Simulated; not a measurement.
# GeH+ (singlet): correlated methods under varied settings at distance Ge1–H2 = 1.434 Å, part 2 of 2

Gaussian basis; the settings change from run to run.

## (7) MRCISD+Q(8,5)/cc-pVDZ

File in.yaml:

```yaml
crystal:
  periodic: [false, false, false]
  atoms:
    - {symbol: Ge, position_ang: [0.000000, 0.000000, 0.000000]}
    - {symbol: H, position_ang: [0.000000, 0.000000, 1.434000]}
basis:
  gaussian: {orbitals: cc-pVDZ, fitting: {mean_field: def2-universal-jkfit}}
total_charge: 1
correlation: {method: fic_mrcisd_q, electrons: valence, active_space: {window: {electrons: 8, orbitals: 5}, states: [{multiplicity: 1, weights: [0.5, 0.5, 1, 1]}, {multiplicity: 3, weights: [1]}], root: 0}}
```

On the command line:

```console
$ dft run in.yaml --threads 1 --pin off --events-out ev --progress --plain --max-ram 2393MiB
```

What it wrote:

```text
Functional definition: HF
  name "HF"
  cite "Fock, Z. Phys. 61, 126 (1930) doi:10.1007/BF01340294"
  parent pbe
  exchange = exact_x
  correlation = 0
284 factors; integrals over basis functions are off by at most 3.1e-1 eV
mean field evaluation 1: about -56479.3785 eV, gradient 7.3e0 eV
mean field evaluation 2: about -56479.6160 eV, gradient 1.5e0 eV
mean field evaluation 4: about -56479.6299 eV, gradient 3.4e-2 eV
mean field -56479.62993758 eV, -2075.5881169380 hartree, gradient 7.3e-6 eV, S^2 0.000000; 0 other end points of the search recorded, 0 dependent functions left out
reference -56479.62993758 eV, -2075.5881169380 hartree; 16, 16 occupied and 16, 16 virtual orbitals, 284 factors
state -56479.80418706 eV, -2075.5945204883 hartree
state -56475.90289650 eV, -2075.4511507045 hartree
state -56471.59781304 eV, -2075.2929418055 hartree
state -56467.20392239 eV, -2075.1314693023 hartree
contracted CI cycle   1: correlation 0.00000000 eV, 0.0000000000 hartree, residual 1.13e1 eV
contracted CI cycle   2: correlation -2.06586350 eV, -0.0759190832 hartree, residual 3.00e0 eV
contracted CI cycle   3: correlation -2.20453443 eV, -0.0810151459 hartree, residual 9.81e-1 eV
contracted CI cycle   4: correlation -2.22499120 eV, -0.0817669186 hartree, residual 3.37e-1 eV
contracted CI cycle   5: correlation -2.22777780 eV, -0.0818693240 hartree, residual 1.30e-1 eV
contracted CI cycle   6: correlation -2.22817196 eV, -0.0818838093 hartree, residual 7.21e-2 eV
contracted CI cycle   7: correlation -2.22825393 eV, -0.0818868215 hartree, residual 3.70e-2 eV
contracted CI cycle   8: correlation -2.22827422 eV, -0.0818875672 hartree, residual 1.19e-2 eV
contracted CI cycle   9: correlation -2.22827657 eV, -0.0818876535 hartree, residual 3.90e-3 eV
contracted CI cycle  10: correlation -2.22827679 eV, -0.0818876616 hartree, residual 1.37e-3 eV
state -56479.80418706 eV, -2075.5945204883 hartree; corrected -56482.16150484 eV, -2075.6811503188 hartree
contracted CI cycle   1: correlation 0.00000000 eV, 0.0000000000 hartree, residual 1.11e1 eV
contracted CI cycle   2: correlation -2.38577742 eV, -0.0876757029 hartree, residual 2.81e0 eV
contracted CI cycle   3: correlation -2.52197574 eV, -0.0926808991 hartree, residual 8.36e-1 eV
contracted CI cycle   4: correlation -2.53517393 eV, -0.0931659234 hartree, residual 2.61e-1 eV
contracted CI cycle   5: correlation -2.53666089 eV, -0.0932205684 hartree, residual 9.42e-2 eV
contracted CI cycle   6: correlation -2.53682164 eV, -0.0932264758 hartree, residual 4.22e-2 eV
contracted CI cycle   7: correlation -2.53684251 eV, -0.0932272426 hartree, residual 1.31e-2 eV
contracted CI cycle   8: correlation -2.53684514 eV, -0.0932273392 hartree, residual 2.87e-3 eV
contracted CI cycle   9: correlation -2.53684529 eV, -0.0932273448 hartree, residual 7.96e-4 eV
state -56475.90289650 eV, -2075.4511507045 hartree; corrected -56478.63392580 eV, -2075.5515141802 hartree
contracted CI cycle   1: correlation 0.00000000 eV, 0.0000000000 hartree, residual 1.03e1 eV
contracted CI cycle   2: correlation -2.01645593 eV, -0.0741033885 hartree, residual 2.90e0 eV
contracted CI cycle   3: correlation -2.17822482 eV, -0.0800482857 hartree, residual 1.13e0 eV
contracted CI cycle   4: correlation -2.23990279 eV, -0.0823149094 hartree, residual 1.11e0 eV
contracted CI cycle   5: correlation -2.33365602 eV, -0.0857602769 hartree, residual 1.33e0 eV
contracted CI cycle   6: correlation -2.39333536 eV, -0.0879534524 hartree, residual 9.40e-1 eV
contracted CI cycle   7: correlation -2.41028932 eV, -0.0885764986 hartree, residual 5.29e-1 eV
contracted CI cycle   8: correlation -2.41534966 eV, -0.0887624628 hartree, residual 2.13e-1 eV
contracted CI cycle   9: correlation -2.41629241 eV, -0.0887971084 hartree, residual 8.91e-2 eV
contracted CI cycle  10: correlation -2.41644837 eV, -0.0888028397 hartree, residual 3.75e-2 eV
contracted CI cycle  11: correlation -2.41647690 eV, -0.0888038880 hartree, residual 1.65e-2 eV
contracted CI cycle  12: correlation -2.41648215 eV, -0.0888040810 hartree, residual 7.90e-3 eV
contracted CI cycle  13: correlation -2.41648333 eV, -0.0888041245 hartree, residual 4.14e-3 eV
contracted CI cycle  14: correlation -2.41648375 eV, -0.0888041399 hartree, residual 2.53e-3 eV
contracted CI cycle  15: correlation -2.41648395 eV, -0.0888041472 hartree, residual 1.79e-3 eV
contracted CI cycle  16: correlation -2.41648404 eV, -0.0888041504 hartree, residual 1.09e-3 eV
contracted CI cycle  17: correlation -2.41648406 eV, -0.0888041512 hartree, residual 4.87e-4 eV
contracted CI cycle  18: correlation -2.41648406 eV, -0.0888041513 hartree, residual 2.00e-4 eV
contracted CI cycle  19: correlation -2.41648406 eV, -0.0888041513 hartree, residual 7.87e-5 eV
state -56471.59781304 eV, -2075.2929418055 hartree; corrected -56474.80239615 eV, -2075.4107080625 hartree
contracted CI cycle   1: correlation 0.00000000 eV, 0.0000000000 hartree, residual 1.13e1 eV
contracted CI cycle   2: correlation -3.02198377 eV, -0.1110558553 hartree, residual 3.35e0 eV
contracted CI cycle   3: correlation -3.34264327 eV, -0.1228398744 hartree, residual 1.72e0 eV
contracted CI cycle   4: correlation -3.42631345 eV, -0.1259146970 hartree, residual 8.06e-1 eV
contracted CI cycle   5: correlation -3.44366969 eV, -0.1265525269 hartree, residual 3.18e-1 eV
contracted CI cycle   6: correlation -3.44603725 eV, -0.1266395330 hartree, residual 1.14e-1 eV
contracted CI cycle   7: correlation -3.44629273 eV, -0.1266489219 hartree, residual 5.29e-2 eV
contracted CI cycle   8: correlation -3.44633232 eV, -0.1266503768 hartree, residual 1.95e-2 eV
contracted CI cycle   9: correlation -3.44634106 eV, -0.1266506980 hartree, residual 7.54e-3 eV
contracted CI cycle  10: correlation -3.44634240 eV, -0.1266507473 hartree, residual 2.71e-3 eV
contracted CI cycle  11: correlation -3.44634340 eV, -0.1266507839 hartree, residual 1.57e-2 eV
contracted CI cycle  12: correlation -3.44634255 eV, -0.1266507526 hartree, residual 1.06e-3 eV
contracted CI cycle  13: correlation -3.44634257 eV, -0.1266507535 hartree, residual 4.20e-4 eV
contracted CI cycle  14: correlation -3.44634258 eV, -0.1266507537 hartree, residual 1.92e-4 eV
contracted CI cycle  15: correlation -3.44634258 eV, -0.1266507537 hartree, residual 7.52e-5 eV
state -56467.20392239 eV, -2075.1314693023 hartree; corrected -56471.96235216 eV, -2075.3063383710 hartree
state -56477.66152783 eV, -2075.5157792138 hartree
contracted CI cycle   1: correlation 0.00000000 eV, 0.0000000000 hartree, residual 1.07e1 eV
contracted CI cycle   2: correlation -1.93410173 eV, -0.0710769276 hartree, residual 2.59e0 eV
contracted CI cycle   3: correlation -2.03385479 eV, -0.0747427848 hartree, residual 6.99e-1 eV
contracted CI cycle   4: correlation -2.04300810 eV, -0.0750791630 hartree, residual 1.91e-1 eV
contracted CI cycle   5: correlation -2.04383617 eV, -0.0751095938 hartree, residual 5.73e-2 eV
contracted CI cycle   6: correlation -2.04390967 eV, -0.0751122951 hartree, residual 2.00e-2 eV
contracted CI cycle   7: correlation -2.04391598 eV, -0.0751125268 hartree, residual 8.41e-3 eV
contracted CI cycle   8: correlation -2.04391682 eV, -0.0751125578 hartree, residual 2.53e-3 eV
contracted CI cycle   9: correlation -2.04391692 eV, -0.0751125612 hartree, residual 6.92e-4 eV
state -56477.66152783 eV, -2075.5157792138 hartree; corrected -56479.81282747 eV, -2075.5948380175 hartree
WARN: 1 active orbitals are nearly empty or full. The corrections depend on them more than the energy does, and are more stable in an active space without them
Total energy: -56482.16150484 eV, -2075.6811503188 hartree
```

It took 1.8 s on 1 thread of Arm Neoverse V1, shared host.

From the report: 13 determinants; active occupations (of the averaged states) 2.00, 2.00, 1.74, 1.14, 1.13. The report marks this result as in doubt.

## (8) FCI/def2-SVPD

File in.yaml:

```yaml
crystal:
  periodic: [false, false, false]
  atoms:
    - {symbol: Ge, position_ang: [0.000000, 0.000000, 0.000000]}
    - {symbol: H, position_ang: [0.000000, 0.000000, 1.434000]}
basis:
  gaussian: {orbitals: def2-SVPD}
total_charge: 1
correlation: {method: fci, electrons: outside_noble_gas}
```

Same command.

What it wrote:

```text
Functional definition: HF
  name "HF"
  cite "Fock, Z. Phys. 61, 126 (1930) doi:10.1007/BF01340294"
  parent pbe
  exchange = exact_x
  correlation = 0
700 factors; integrals over basis functions are off by at most 1.4e-7 eV
mean field evaluation 1: about -56473.0430 eV, gradient 8.8e0 eV
mean field evaluation 2: about -56473.0431 eV, gradient 8.7e0 eV
mean field evaluation 4: about -56473.3154 eV, gradient 1.0e0 eV
mean field evaluation 8: about -56473.3171 eV, gradient 2.1e-4 eV
mean field -56473.31706869 eV, -2075.3561232851 hartree, gradient 1.3e-6 eV, S^2 0.000000; 0 other end points of the search recorded, 0 dependent functions left out
14 core orbitals not correlated: weight in the atoms' cores, before any rotation towards them, 0.999 or more for the frozen orbitals, at most 0.000 for the correlated occupied ones
reference -56473.31706869 eV, -2075.3561232851 hartree; 2, 2 occupied and 30, 30 virtual orbitals, 700 factors
state -56475.42952986 eV, -2075.4337548013 hartree
Total energy: -56475.42952986 eV, -2075.4337548013 hartree
```

It took 1.1 s on 1 thread of Arm Neoverse V1, shared host.

From the report: 63,088 determinants, symmetry A1.

## (9) BCCD on RHF/def2-SVPD

in.yaml: that of step 8 with these lines changed.

```diff
@@ -8,2 +8,4 @@
 total_charge: 1
-correlation: {method: fci, electrons: outside_noble_gas}
+magnetization: {spin_polarized: false}
+correlation: {method: bccd, electrons: all, diis_vectors: 2}
+scf: {lower_state_search: light}
```

Same command.

What it wrote (excerpt; [...] marks lines left out):

```text
Functional definition: HF
  name "HF"
  cite "Fock, Z. Phys. 61, 126 (1930) doi:10.1007/BF01340294"
  parent pbe
[...]
450 factors; integrals over basis functions are off by at most 1.3e-3 eV
[...]
mean field -56473.31704579 eV, -2075.3561224437 hartree, gradient 1.4e-6 eV, S^2 0.000000; 0 other end points of the search recorded, 0 dependent functions left out
reference -56473.31704579 eV, -2075.3561224437 hartree; 16, 16 occupied and 30, 30 virtual orbitals, 450 factors
second order -6.18900911 eV of doubles, -0.00000000 eV of singles
cycle   1  -5.88766432 eV  change    3.0e-1 eV  update   7.1e-2
[...]
cycle   9  -6.25883854 eV  change   -2.2e-5 eV  update   1.2e-5
Total energy: -56479.57588433 eV, -2075.5861305177 hartree
```

It took 0.93 s on 1 thread of Arm Neoverse V1, shared host.

From the report: correlation -6.2588 eV; largest double amplitude 0.08.

## (10) CCSDT(Q) on UHF/def2-SVPD

File in.yaml:

```yaml
crystal:
  periodic: [false, false, false]
  atoms:
    - {symbol: Ge, position_ang: [0.000000, 0.000000, 0.000000]}
    - {symbol: H, position_ang: [0.000000, 0.000000, 1.434000]}
basis:
  gaussian: {orbitals: def2-SVPD}
total_charge: 1
magnetization: {spin_polarized: true, initial_magnetization: 0}
correlation: {method: ccsdt_q, electrons: outside_noble_gas, diis_vectors: 1}
scf: {lower_state_search: full}
```

Same command.

What it wrote (excerpt; [...] marks lines left out):

```text
Functional definition: HF
  name "HF"
  cite "Fock, Z. Phys. 61, 126 (1930) doi:10.1007/BF01340294"
  parent pbe
[...]
700 factors; integrals over basis functions are off by at most 1.4e-7 eV
[...]
mean field -56473.31706869 eV, -2075.3561232851 hartree, gradient 1.1e-6 eV, S^2 0.000000; 5 other end points of the search recorded, 0 dependent functions left out
determinant -56473.31706869 eV, -2075.3561232851 hartree, with singles and doubles -56475.40740620 eV, -2075.4329417719 hartree
determinant -56470.89292382 eV, -2075.2670376045 hartree, with singles and doubles -56472.62764161 eV, -2075.3307873073 hartree
14 core orbitals not correlated: weight in the atoms' cores, before any rotation towards them, 0.999 or more for the frozen orbitals, at most 0.000 for the correlated occupied ones
reference -56473.31706869 eV, -2075.3561232851 hartree; 2, 2 occupied and 30, 30 virtual orbitals, 700 factors
second order -1.51166474 eV of doubles, -0.00000000 eV of singles
cycle   1  -1.88507639 eV  change   -3.7e-1 eV  update   5.8e-2
[...]
cycle  16  -2.11142009 eV  change   -1.4e-7 eV  update   7.1e-8
perturbative correction -0.00080404 eV, -0.0000295477 hartree
Total energy: -56475.42929281 eV, -2075.4337460900 hartree
```

It took 3.6 s on 1 thread of Arm Neoverse V1, shared host.

From the report: ⟨S²⟩ of the determinant 0.000 (pure singlet: 0.00); correlation -2.1122 eV; T1 0.010; largest double amplitude 0.08.

## (11) The runs in one table

 † marks a result that the program doubts.

| level | correlated | functions | energy (eV) | time |
| --- | --- | --- | --- | --- |
| MP2 on RHF/x2c-TZVPPall | all | 62 | -57081.6055 | 0.45 s |
| CASCI(4,6)/6-31G |  | 31 | -56471.6884 | 0.33 s |
| CCSD(T) on RHF/def2-SVPD | outside noble gas | 46 | -56475.4211 | 0.87 s |
| CCSDT(Q) on RHF/STO-3G | outside noble gas | 19 | -55840.4713 | 0.36 s |
| MP2 on UHF/cc-pVDZ | outside noble gas | 32 | -56481.0829 | 0.6 s |
| MRCISD+Q(8,5)/cc-pVDZ (lowest root of an average) † | valence | 32 | -56482.1615 | 1.8 s |
| FCI/def2-SVPD | outside noble gas | 46 | -56475.4295 | 1.1 s |
| BCCD on RHF/def2-SVPD | all | 46 | -56479.5759 | 0.93 s |
| CCSDT(Q) on UHF/def2-SVPD | outside noble gas | 46 | -56475.4293 | 3.6 s |

## (12) What came out

The summary covers parts 1 to 2.

| quantity | value |
| --- | --- |
| runs | 9 |
| quickest | CASCI(4,6)/6-31G, 0.33 s |
| slowest | CCSDT(Q) on UHF/def2-SVPD, 3.6 s |

What this shows: Total energies in different bases, with other cores or another treatment of relativity can't be set against each other. CCSDT(Q) on UHF/def2-SVPD took 11 times as long as CASCI(4,6)/6-31G; the jobs differ in more than the method.
